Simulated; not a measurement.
# KCaInWO6: a kick along a soft mode

This session takes KCaInWO6 and sets out to push the atoms along a low mode and relax.

Method: DFT PBEsol, scalar-relativistic, plane waves, PAW.

3 further runs of the same task are left out: 1 that didn't finish, 2 set aside as unsound or not needed.

**1. The starting structure**

Symmetry: F-43m, No. 216, cubic system. Conventional cell: a = 8.047 Å, b = 8.047 Å, c = 8.047 Å, α = 90.00°, β = 90.00°, γ = 90.00°. K (site symmetry -43m) is surrounded by 12 O at 2.85 Å. Ca (site symmetry -43m) is surrounded by 12 O at 2.85 Å. Around In (site symmetry -43m) lie 6 O at 2.12 Å. W (site symmetry -43m) has 6 O at 1.91 Å as nearest neighbours. O (site symmetry 2mm) has 1 W at 1.91 Å and 1 In at 2.12 Å as nearest neighbours.

Coordinates:

```xyz
10
Lattice="0.0000 4.0235 4.0235 4.0235 0.0000 4.0235 4.0235 4.0235 0.0000" Properties=species:S:1:pos:R:3 pbc="T T T"
K     6.0353    6.0353    6.0353
Ca    2.0118    2.0118    2.0118
In    0.0000    0.0000    0.0000
W     4.0235    4.0235    4.0235
O     2.1158    4.0235    4.0235
O     5.9312    4.0235    4.0235
O     4.0235    4.0235    5.9312
O     4.0235    4.0235    2.1158
O     4.0235    2.1158    4.0235
O     4.0235    5.9312    4.0235
```

It goes back to an entry of the Materials Project, which need not be the stable form.

This cell was relaxed beforehand with the same method: volume 13.03 Å³/atom, gap on the mesh 3.13 eV.

**2. The reference cell**

The reference gives a free energy of -22463.5035 eV, pressure -0.01 GPa, largest force 0.000 eV/Å and gap on the mesh 3.13 eV. It was computed beforehand with the settings of the runs below.

**3. The disturbance**

The atoms are moved along a mode of 188i cm⁻¹:

| atom | ux (Å) | uy (Å) | uz (Å) |
| --- | --- | --- | --- |
| K1 | 0.000 | 0.000 | 0.000 |
| Ca2 | 0.000 | 0.000 | 0.000 |
| In3 | 0.000 | 0.000 | 0.000 |
| W4 | 0.000 | 0.000 | 0.000 |
| O5 | 0.000 | 0.033 | 0.073 |
| O6 | 0.000 | 0.033 | -0.073 |
| O7 | 0.040 | 0.040 | 0.000 |
| O8 | -0.106 | -0.106 | 0.000 |
| O9 | 0.033 | 0.000 | 0.073 |
| O10 | 0.033 | 0.000 | -0.073 |

**4. Relaxation of the disturbed structure**

Input file input.yaml:

```yaml
crystal:
  lattice:
    - [0.0, 4.0235138778, 4.0235138778]
    - [4.0235138778, 0.0, 4.0235138778]
    - [4.0235138778, 4.0235138778, 0.0]
  atoms:
    - { symbol: K, position: [0.75, 0.75, 0.75] }
    - { symbol: Ca, position: [0.25, 0.25, 0.25] }
    - { symbol: In, position: [0.0, 0.0, 0.0] }
    - { symbol: W, position: [0.5, 0.5, 0.5] }
    - { symbol: O, position: [0.7502516286, 0.2679555544, 0.2579027272] }
    - { symbol: O, position: [0.2579027272, 0.7238900898, 0.7502516286] }
    - { symbol: O, position: [0.7370708592, 0.7370708592, 0.2729819681] }
    - { symbol: O, position: [0.2629291408, 0.2629291408, 0.7107093204] }
    - { symbol: O, position: [0.2679555544, 0.7502516286, 0.2579027272] }
    - { symbol: O, position: [0.7238900898, 0.2579027272, 0.7502516286] }
basis:
  ecutwfc: 420
kpoints:
  mp_grid: { grid: [6, 6, 6] }
hamiltonian:
  xc: pbesol
scf:
  occupations: { method: gaussian, width: 0.05 }
output:
  forces: true
  stress: true
  eigenvalues: true
relax:
  adjacent_minimum: "off"
  f_tol: 0.008
  max_steps: 80
  cell: { stress_tol: 0.08 }
```

Started as:

```
$ dft run input.yaml --threads 2 --pin off --max-ram 5120MiB --backend cpu --events-out ev --progress --plain --runs-dir out
```

The log of the run:

```text
Warning: RAYON_NUM_THREADS=2 ignored (pool sized by the plan → 2); use --threads N
Engine: dft, x86_64-unknown-linux-gnu
Pseudopotentials: kind: paw
Pseudopotential: K, paw, valence charge 9, recommended cutoff 420 eV (normal), K.paw
Pseudopotential: Ca, paw, valence charge 10, recommended cutoff 420 eV (normal), Ca.paw
Pseudopotential: In, paw, valence charge 13, recommended cutoff 420 eV (normal), In.paw
Pseudopotential: W, paw, valence charge 14, recommended cutoff 420 eV (normal), W.paw
Pseudopotential: O, paw, valence charge 6, recommended cutoff 420 eV (normal), O.paw
Functional definition: PBEsol
  exchange = pbesol_x
  correlation = pbesol_c
Crystal: 10 atoms, lattice volume = 130.271 Å³
Basis set: ecut = 420 eV, 2637 PW (Γ), exchange–correlation on 80×80×80 points (8 copies of the dense FFT grid, shifted against one another)
Bands: 51, of which v1, the nominal top of the filled ones, is band 41 counted from 1 (40 counted from 0)
Symmetry: 2 space group operations
Space group: Cm (ITA 8), of the structure as read, at distance tolerance 5.1e-5 Å
k-points: 68 of 216 (time reversal used)
Non-local potential: K, projectors of the file, l = 0: 3, l = 1: 2, l = 2: 2
Non-local potential: Ca, projectors of the file, l = 0: 3, l = 1: 2, l = 2: 2
Non-local potential: In, projectors of the file, l = 0: 2, l = 1: 2, l = 2: 2, l = 3: 2
Non-local potential: W, projectors of the file, l = 0: 3, l = 1: 2, l = 2: 2, l = 3: 1
Non-local potential: O, projectors of the file, l = 0: 2, l = 1: 2, l = 2: 1
PAW form: soft (Blöchl's): semilocal exchange-correlation on the pseudo side does not see the compensation charge
PAW frozen core: K, regenerated for the run's functional, and the local potential with it (the file was generated under x = pbe(κ = 0.804, μ = 0.2195149727645171), c = pbe(β = 0.06672455060314922))
PAW frozen core: Ca, regenerated for the run's functional, and the local potential with it (the file was generated under x = pbe(κ = 0.804, μ = 0.2195149727645171), c = pbe(β = 0.06672455060314922))
PAW frozen core: In, regenerated for the run's functional, and the local potential with it (the file was generated under x = pbe(κ = 0.804, μ = 0.2195149727645171), c = pbe(β = 0.06672455060314922))
PAW frozen core: W, regenerated for the run's functional, and the local potential with it (the file was generated under x = pbe(κ = 0.804, μ = 0.2195149727645171), c = pbe(β = 0.06672455060314922))
PAW frozen core: O, regenerated for the run's functional, and the local potential with it (the file was generated under x = pbe(κ = 0.804, μ = 0.2195149727645171), c = pbe(β = 0.06672455060314922))
PAW one-centre angular grid: K, 110 points (default); XC on 64 Gauss nodes
PAW one-centre angular grid: Ca, 110 points (default); XC on 64 Gauss nodes
PAW one-centre angular grid: In, 590 points (default); XC on 64 Gauss nodes
PAW one-centre angular grid: W, 590 points (default); XC on 64 Gauss nodes
PAW one-centre angular grid: O, 110 points (default); XC on 64 Gauss nodes
Initial density: superposition of atomic densities (neutral atoms: chi_scale 0, normalization atom), corrected by the library's trained network
Initial wavefunctions: pseudopotential atomic-orbital guess
Functional: x = pbesol(κ = 0.804, μ = 0.12345679012345678), c = pbesol(β = 0.046)
SCF iter   1: F=—  HF=-22463.625326 eV  |F-HF|=—  |Δ(HF+E_count)|=         —  Δρ=1.62e-2  dr2=2.86e-1  ethr=1.77e-3  ⟨swp⟩=8.3  Hψ=15943  notcnv=0  defer=21
preconditioner: auto → Resta (q_TF=auto, 2.526 Å⁻¹)  ε∞=4.7  [insulator: Δε(μ)=2.949 eV  Ē_g=14.310 eV  σ=0.050 eV  W_gap=1.00  n_scr=26 (ndim 8)  ℏωp=27.6 eV  f_vac=0.013  D(μ)=0.00/eV (n_scr^D=0)  ε∞_Penn≈4.7]
SCF iter   2: F=—  HF=-22463.559292 eV  |F-HF|=—  |Δ(HF+E_count)|=   6.60e-2  Δρ=4.17e-3  dr2=2.47e-2  ethr=3.49e-4  ⟨swp⟩=2.1  Hψ=6429  notcnv=0  defer=68
SCF iter   3: F=—  HF=-22463.554875 eV  |F-HF|=—  |Δ(HF+E_count)|=   4.42e-3  Δρ=1.46e-3  dr2=2.72e-3  ethr=3.02e-5  ⟨swp⟩=2.0  Hψ=4973  notcnv=0  defer=68
SCF iter   4: F=—  HF=-22463.554646 eV  |F-HF|=—  |Δ(HF+E_count)|=   2.29e-4  Δρ=4.63e-4  dr2=2.68e-4  ethr=3.32e-6  ⟨swp⟩=3.0  Hψ=6326  notcnv=0  defer=68
SCF iter   5: F=—  HF=-22463.554712 eV  |F-HF|=—  |Δ(HF+E_count)|=   6.56e-5  Δρ=8.11e-5  dr2=1.16e-5  ethr=3.26e-7  ⟨swp⟩=2.8  Hψ=6083  notcnv=0  defer=68
SCF iter   6: F=—  HF=-22463.554724 eV  |F-HF|=—  |Δ(HF+E_count)|=   1.24e-5  Δρ=4.49e-5  dr2=2.72e-6  ethr=1.42e-8  ⟨swp⟩=2.0  Hψ=5163  notcnv=0  defer=68
SCF iter   7: F=—  HF=-22463.554725 eV  |F-HF|=—  |Δ(HF+E_count)|=   4.30e-7  Δρ=4.04e-5  dr2=1.91e-6  ethr=3.32e-9  ⟨swp⟩=2.0  Hψ=5546  notcnv=0  defer=68
SCF iter   8: F=—  HF=-22463.554724 eV  |F-HF|=—  |Δ(HF+E_count)|=   3.00e-7  Δρ=8.75e-6  dr2=1.01e-7  ethr=2.33e-9  ⟨swp⟩=2.0  Hψ=4572  notcnv=0  defer=68
SCF iter   9: F=-22463.554724 eV  HF=-22463.554724 eV  |F-HF|=7.13e-9  |Δ(HF+E_count)|=   2.12e-9  Δρ=3.07e-6  dr2=1.07e-8  ethr=1.22e-10  ⟨swp⟩=11.9  Hψ=14559  notcnv=0
SCF 1 converged in 9 iterations: F = -22463.554724 eV  dr2 = 1.07e-8
relax step   1: F+E_penalty+E_count = -22463.55472440 eV  Δ(F+E_penalty+E_count) = +0.000e0 eV  max|allowed force component| = 1.985e-1 eV/Å  Δτ_max = 0.0000 Å  P = -0.381 GPa  Ω = 130.271 Å³  (9 SCF iters, dr2 threshold 1.00e-7 eV, accepted)
[... from here on, the SCF cycles and remarks between the steps are left out ...]
relax step   2: F+E_penalty+E_count = -22463.61478146 eV  Δ(F+E_penalty+E_count) = -6.006e-2 eV  max|allowed force component| = 2.698e-1 eV/Å  Δτ_max = 0.0664 Å  P = +0.012 GPa  Ω = 129.745 Å³  energy of the carried Pulay correction = +2.048e-3 eV  (6 SCF iters, dr2 threshold 1.00e-6 eV, accepted)
relax step   3: F+E_penalty+E_count = -22463.85388107 eV  Δ(F+E_penalty+E_count) = -2.391e-1 eV  max|allowed force component| = 2.902e-1 eV/Å  Δτ_max = 0.1989 Å  P = +0.113 GPa  Ω = 128.412 Å³  energy of the carried Pulay correction = +7.275e-3 eV  (6 SCF iters, dr2 threshold 1.00e-6 eV, accepted)
relax step   4: F+E_penalty+E_count = -22463.95791115 eV  Δ(F+E_penalty+E_count) = -1.040e-1 eV  max|allowed force component| = 2.913e-1 eV/Å  Δτ_max = 0.0829 Å  P = +0.076 GPa  Ω = 127.787 Å³  energy of the carried Pulay correction = +9.745e-3 eV  (6 SCF iters, dr2 threshold 1.00e-6 eV, accepted)
relax step   5: F+E_penalty+E_count = -22463.91532407 eV  Δ(F+E_penalty+E_count) = +4.259e-2 eV  max|allowed force component| = 5.988e-1 eV/Å  Δτ_max = 0.1950 Å  P = +0.171 GPa  Ω = 126.089 Å³  energy of the carried Pulay correction = +1.651e-2 eV  (6 SCF iters, dr2 threshold 1.00e-6 eV, rejected (line search))
relax step   6: F+E_penalty+E_count = -22463.99949053 eV  Δ(F+E_penalty+E_count) = -4.158e-2 eV  max|allowed force component| = 1.590e0 eV/Å  Δτ_max = 0.0975 Å  P = +0.603 GPa  Ω = 127.014 Å³  energy of the carried Pulay correction = +1.282e-2 eV  (9 SCF iters, accepted)
relax step   7: F+E_penalty+E_count = -22464.03310851 eV  Δ(F+E_penalty+E_count) = -3.362e-2 eV  max|allowed force component| = 1.668e-1 eV/Å  Δτ_max = 0.0506 Å  P = -0.250 GPa  Ω = 127.251 Å³  energy of the carried Pulay correction = +1.187e-2 eV  (6 SCF iters, dr2 threshold 1.00e-6 eV, accepted)
relax step   8: F+E_penalty+E_count = -22464.04017501 eV  Δ(F+E_penalty+E_count) = -7.067e-3 eV  max|allowed force component| = 1.316e-1 eV/Å  Δτ_max = 0.0401 Å  P = -0.064 GPa  Ω = 127.124 Å³  energy of the carried Pulay correction = +1.238e-2 eV  (6 SCF iters, dr2 threshold 1.00e-6 eV, accepted)
relax step   9: F+E_penalty+E_count = -22464.04337392 eV  Δ(F+E_penalty+E_count) = -3.199e-3 eV  max|allowed force component| = 1.169e-2 eV/Å  Δτ_max = 0.0117 Å  P = +0.025 GPa  Ω = 127.047 Å³  energy of the carried Pulay correction = +1.268e-2 eV  (6 SCF iters, dr2 threshold 1.00e-6 eV, accepted)
relax step  10: F+E_penalty+E_count = -22464.04333719 eV  Δ(F+E_penalty+E_count) = +3.674e-5 eV  max|allowed force component| = 2.939e-3 eV/Å  Δτ_max = 0.0010 Å  P = -0.009 GPa  Ω = 127.062 Å³  energy of the carried Pulay correction = +1.263e-2 eV  (6 SCF iters, dr2 threshold 8.53e-9 eV, accepted)
relax step  11: F+E_penalty+E_count = -22464.03288727 eV  Δ(F+E_penalty+E_count) = +1.045e-2 eV  max|allowed force component| = 2.757e-3 eV/Å  Δτ_max = 0.0000 Å  P = -0.154 GPa  Ω = 127.062 Å³  stress off target by 2.12e-1 GPa  SCF on the basis re-selected at this cell (its energy is not comparable with the rows above)  (6 SCF iters)
relax step  12: F+E_penalty+E_count = -22464.03334913 eV  Δ(F+E_penalty+E_count) = -4.619e-4 eV  max|allowed force component| = 1.860e-3 eV/Å  Δτ_max = 0.0006 Å  P = -0.027 GPa  Ω = 126.962 Å³  energy of the carried Pulay correction = +3.937e-4 eV  (6 SCF iters, dr2 threshold 1.13e-7 eV, accepted)
relax step  13: F+E_penalty+E_count = -22464.03293465 eV  Δ(F+E_penalty+E_count) = +4.145e-4 eV  max|allowed force component| = 1.868e-3 eV/Å  Δτ_max = 0.0000 Å  P = -0.030 GPa  Ω = 126.962 Å³  stress off target by 3.63e-2 GPa  SCF on the basis re-selected at this cell (its energy is not comparable with the rows above)  (8 SCF iters)
basis re-selected at this cell: Δ(F+E_penalty+E_count) = +4.145e-4 eV, ΔP = -0.003 GPa vs the last step (what re-selecting the basis moved, of the pressure what is left beyond the Pulay correction that the steps carried, after the strain that the cell walked since its last selection, with what the two solves' SCF thresholds leave and, on support functions, any second-order correction that the steps lacked; it is no measure of the basis error at this ecutwfc). This SCF's stress stands 3.63e-2 GPa from its target on what of the cell is left free (relax.cell.stress_tol is 8.00e-2 GPa) and its largest allowed force component is 1.87e-3 eV/Å (relax.f_tol is 8.00e-3 eV/Å): within both
SCF converged after 8 iterations
Free energy (F): -22464.032935 eV
Harris-Foulkes:  -22464.032935 eV  (|F-HF|=0.00e0)
Internal energy: -22464.032935 eV  (E = F + TS)
E sigma→0 (E₀):  -22464.032935 eV
Fermi energy:    9.967394 eV
--- Per-component energies (eV) ---
  E_band       = -400.829301
  E_kinetic    = 2276.979515
  E_local      = -5106.719458  (includes V_loc(G=0)·N_el)
  E_nonlocal   = 740.520153
  E_hartree    = 1833.928392
  E_xc         = -1184.430845
  E_vxc        = -1233.020033  (∫ρ·V_xc dr)
  E_paw        = -15038.095484  (= ΣΔE_a)
  E_vpaw       = -746.460859  (= ΣTr[D̂ρ^β])
  E_aug_tail   = 0.014598  (compensation charges beyond the density's cutoff)
  E_ewald      = -5987.125907
  E_core_change = 0.896102  (= ΣΔE_core)
  E_smearing   = -0.000000  (= −TS)
  E_closure    = -0.000000  (closes the sum)
  Σ components = -22464.032935   (vs F -22464.032935, Δ=0.00e0)
--- Forces (eV/Å), atoms counted from 1 ---
  atom   1  K      0.00003585     0.00003585     0.00054246
  atom   2  Ca     0.00027666     0.00027666     0.00087961
  atom   3  In    -0.00005191    -0.00005191    -0.00054189
  atom   4  W      0.00186813     0.00186813    -0.00034729
  atom   5  O      0.00009665    -0.00020717    -0.00053736
  atom   6  O     -0.00116502    -0.00077231    -0.00002647
  atom   7  O      0.00040031     0.00040031     0.00156644
  atom   8  O     -0.00048118    -0.00048118    -0.00097162
  atom   9  O     -0.00020717     0.00009665    -0.00053736
  atom  10  O     -0.00077231    -0.00116502    -0.00002647
  max |Σ_I F_I| component: 4.74e-8 eV/Å
--- Stress (GPa, compression-positive) ---
       -0.027129      -0.006428      -0.000383
       -0.006428      -0.027129      -0.000383
       -0.000383      -0.000383      -0.036169
  P = ⅓ Tr σ = -0.0301 GPa (-0.301 kbar)
--- Band table (eV; the first three rows and the last of 68) ---
  k-point 0: bands = ["-65.8127", "-30.0878", "-30.0720", "-30.0660", "-29.6529", "-18.3585", "-10.9180", "-10.8945", "-10.8580", "-9.0714", "-8.2763", "-8.2439", "-7.4991", "-7.4986", "-7.4610", "-3.8162", "-3.8143", "-3.8073", "-3.6564", "-3.6431", "-2.1332", "-2.0969", "-2.0850", "2.1119", "4.3188", "4.3874", "4.4375", "4.8182", "4.8485", "5.3479", "5.4615", "5.5097", "7.0640", "7.4306", "7.5655", "7.5819", "7.7744", "7.9108", "7.9908", "8.1971", "8.3933", "11.8987", "11.9876", "12.0400", "12.8004", "14.7181", "14.8660", "15.0194", "15.1408", "15.3499", "16.7146"]
[... 3 lines left out ...]
--- Relaxed structure (11 steps of the walk, 10 accepted, 2 SCFs on fresh bases) ---
  F+E_penalty+E_count = -22464.03293465 eV   max|allowed force component| = 1.868e-3 eV/Å   (the final SCF, on the basis selected at the relaxed cell)
  cell:  # Å, volume = 126.9621 Å³
    - [0.0008641439835262651, 4.021140002361753, 3.9723940143555287]
    - [4.021140002361753, 0.0008641439835262651, 3.9723940143555287]
    - [3.9907900390210584, 3.9907900390210584, 0.031214107324221616]
  atoms:
    - { symbol: K, position: [0.751284922111108, 0.751284922111108, 0.7517760840544949] }
    - { symbol: Ca, position: [0.25081160939787767, 0.25081160939787767, 0.22596508895196027] }
    - { symbol: In, position: [0.0037746809462968632, 0.0037746809462968632, -0.006547066399112238] }
    - { symbol: W, position: [0.5014959946400196, 0.5014959946400196, 0.49920002763346294] }
    - { symbol: O, position: [0.7955270955173643, 0.289236843098579, 0.24098584042424653] }
    - { symbol: O, position: [0.2302734480740048, 0.6756752979587224, 0.7982542425195633] }
    - { symbol: O, position: [0.7347254068664806, 0.7347254068664806, 0.32337162973348854] }
    - { symbol: O, position: [0.2671947013895473, 0.2671947013895473, 0.6277540702380879] }
    - { symbol: O, position: [0.289236843098579, 0.7955270955173643, 0.24098584042424653] }
    - { symbol: O, position: [0.6756752979587224, 0.2302734480740048, 0.7982542425195633] }
```

It took 2.3 min on 2 threads of Intel Xeon 6975P-C (Granite Rapids), shared host; peak memory 0.8 GiB.

Relaxation path:

| step | energy from step 1 (eV/cell) | largest force component (eV/Å) | pressure (GPa) | volume (Å³) |
| --- | --- | --- | --- | --- |
| 1 | 0.0000 | 0.1985 | -0.38 | 130.27 |
| 2 | -0.0601 | 0.2698 | 0.01 | 129.74 |
| 3 | -0.2992 | 0.2902 | 0.11 | 128.41 |
| 4 | -0.4032 | 0.2913 | 0.08 | 127.79 |
| 5 | -0.3606 | 0.5988 | 0.17 | 126.09 |
| 6 | -0.4448 | 1.5901 | 0.60 | 127.01 |
| 7 | -0.4784 | 0.1668 | -0.25 | 127.25 |
| 8 | -0.4855 | 0.1316 | -0.06 | 127.12 |
| 9 | -0.4886 | 0.0117 | 0.03 | 127.05 |
| 10 | -0.4886 | 0.0029 | -0.01 | 127.06 |
| 11 | -0.4782 | 0.0028 | -0.15 | 127.06 |
| 12 | -0.4786 | 0.0019 | -0.03 | 126.96 |
| 13 | -0.4782 | 0.0019 | -0.03 | 126.96 |

Step 1 is the start. Steps 11, 13 each repeat the geometry before them on a plane-wave basis chosen anew, so the energy can jump there without any move. Step 5 was tried and not accepted.

Lengths and angles in the start's conventional setting:

|  | before | after | change |
| --- | --- | --- | --- |
| a (Å) | 9.856 | 9.771 | -0.9 % |
| b (Å) | 5.690 | 5.686 | -0.1 % |
| c (Å) | 5.690 | 5.644 | -0.8 % |
| β (°) | 125.26 | 125.92 | +0.5 % |
| volume (Å³/atom) | 13.03 | 12.70 | -2.5 % |
| shortest distance (Å) | 1.909 | 1.877 | -1.6 % |
| space group (0.01 Å) | Cm | Cm | same |

Forces and stress were held to the start's 2 operations: a distortion of lower symmetry was not tested.

**5. Changed: hubbard.sites [{species: W, l: d, u_eff: 5.0}], hubbard.double_counting amf**

Input file input.yaml:

```yaml
crystal:
  lattice:
    - [0.000864144, 4.0211400024, 3.9723940144]
    - [4.0211400024, 0.000864144, 3.9723940144]
    - [3.990790039, 3.990790039, 0.0312141073]
  atoms:
    - { symbol: K, position: [0.7512849221, 0.7512849221, 0.7517760841] }
    - { symbol: Ca, position: [0.2508116094, 0.2508116094, 0.225965089] }
    - { symbol: In, position: [0.0037746809, 0.0037746809, -0.0065470664] }
    - { symbol: W, position: [0.5014959946, 0.5014959946, 0.4992000276] }
    - { symbol: O, position: [0.7955270955, 0.2892368431, 0.2409858404] }
    - { symbol: O, position: [0.2302734481, 0.675675298, 0.7982542425] }
    - { symbol: O, position: [0.7347254069, 0.7347254069, 0.3233716297] }
    - { symbol: O, position: [0.2671947014, 0.2671947014, 0.6277540702] }
    - { symbol: O, position: [0.2892368431, 0.7955270955, 0.2409858404] }
    - { symbol: O, position: [0.675675298, 0.2302734481, 0.7982542425] }
basis:
  ecutwfc: 420
kpoints:
  mp_grid: { grid: [6, 6, 6] }
hamiltonian:
  xc: pbesol
  hubbard: { sites: [{ species: W, l: d, u_eff: 5.0 }], double_counting: amf }
scf:
  occupations: { method: gaussian, width: 0.05 }
output:
  forces: true
  eigenvalues: true
  stress: true
```

Started as:

```
$ dft run input.yaml --threads 2 --pin off --max-ram 5120MiB --backend cpu --events-out ev --progress --plain --runs-dir out
```

The log of the run, cut to the lines that bear on the results:

```text
Warning: RAYON_NUM_THREADS=2 ignored (pool sized by the plan → 2); use --threads N
K: projections on atomic orbitals take those of the free atom [Ne] 3s2 3p6 4s1, of charge +0.00 (hamiltonian.pseudopotentials.projection_atoms); the dataset's partial waves leave at most 2.3e-7 of an orbital's norm unspanned inside its sphere
[...]
  atom   5  O      0.00101464     0.00170636     0.00032810
  atom   6  O     -0.00362621    -0.00022406    -0.00135765
  atom   7  O      0.00066836     0.00066836    -0.00060725
  atom   8  O     -0.00049127    -0.00049127    -0.00148564
[...]
--- Stress (GPa, compression-positive) ---
       -0.051148      -0.001445      -0.000828
       -0.001445      -0.051148      -0.000828
       -0.000829      -0.000829      -0.054715
  P = ⅓ Tr σ = -0.0523 GPa (-0.523 kbar)
--- Band table (eV; the first three rows and the last of 68) ---
[...]
Occupation matrices written to <dir>
```

Run time: 18 s. Hardware: 2 threads of Intel Xeon 6975P-C (Granite Rapids), shared host; peak memory 0.96 GiB.

| run | ending | energy change | pressure (GPa) | gap (eV) | force (eV/Å) | cycles | time |
| --- | --- | --- | --- | --- | --- | --- | --- |
| step 4 | converged | 0 | 0.0 | 3.02 | 0.00 | - | 2.3 min |
| variant | converged | -0.6 meV/atom (U changed: no physical gain or loss) | -0.1 | 3.04 | 0.00 | 11 | 18 s |

Changing the Hubbard U moves the energy by -0.6 meV/atom, and the gap on the mesh goes from 3.02 to 3.04 eV. The U term adds an energy of its own, so the shift says nothing about which run is better.

**6. Breaking the symmetry**

The atoms are moved along a mode of 120i cm⁻¹:

| atom | ux (Å) | uy (Å) | uz (Å) |
| --- | --- | --- | --- |
| K1 | 0.000 | 0.001 | 0.000 |
| Ca2 | 0.000 | 0.150 | 0.000 |
| In3 | 0.000 | 0.000 | 0.000 |
| W4 | 0.000 | -0.010 | 0.000 |
| O5 | 0.000 | -0.055 | -0.025 |
| O6 | 0.000 | -0.055 | 0.025 |
| O7 | 0.025 | -0.055 | 0.000 |
| O8 | -0.025 | -0.055 | 0.000 |
| O9 | 0.000 | -0.023 | 0.000 |
| O10 | 0.000 | -0.023 | 0.000 |

[end of part 1 of 3]
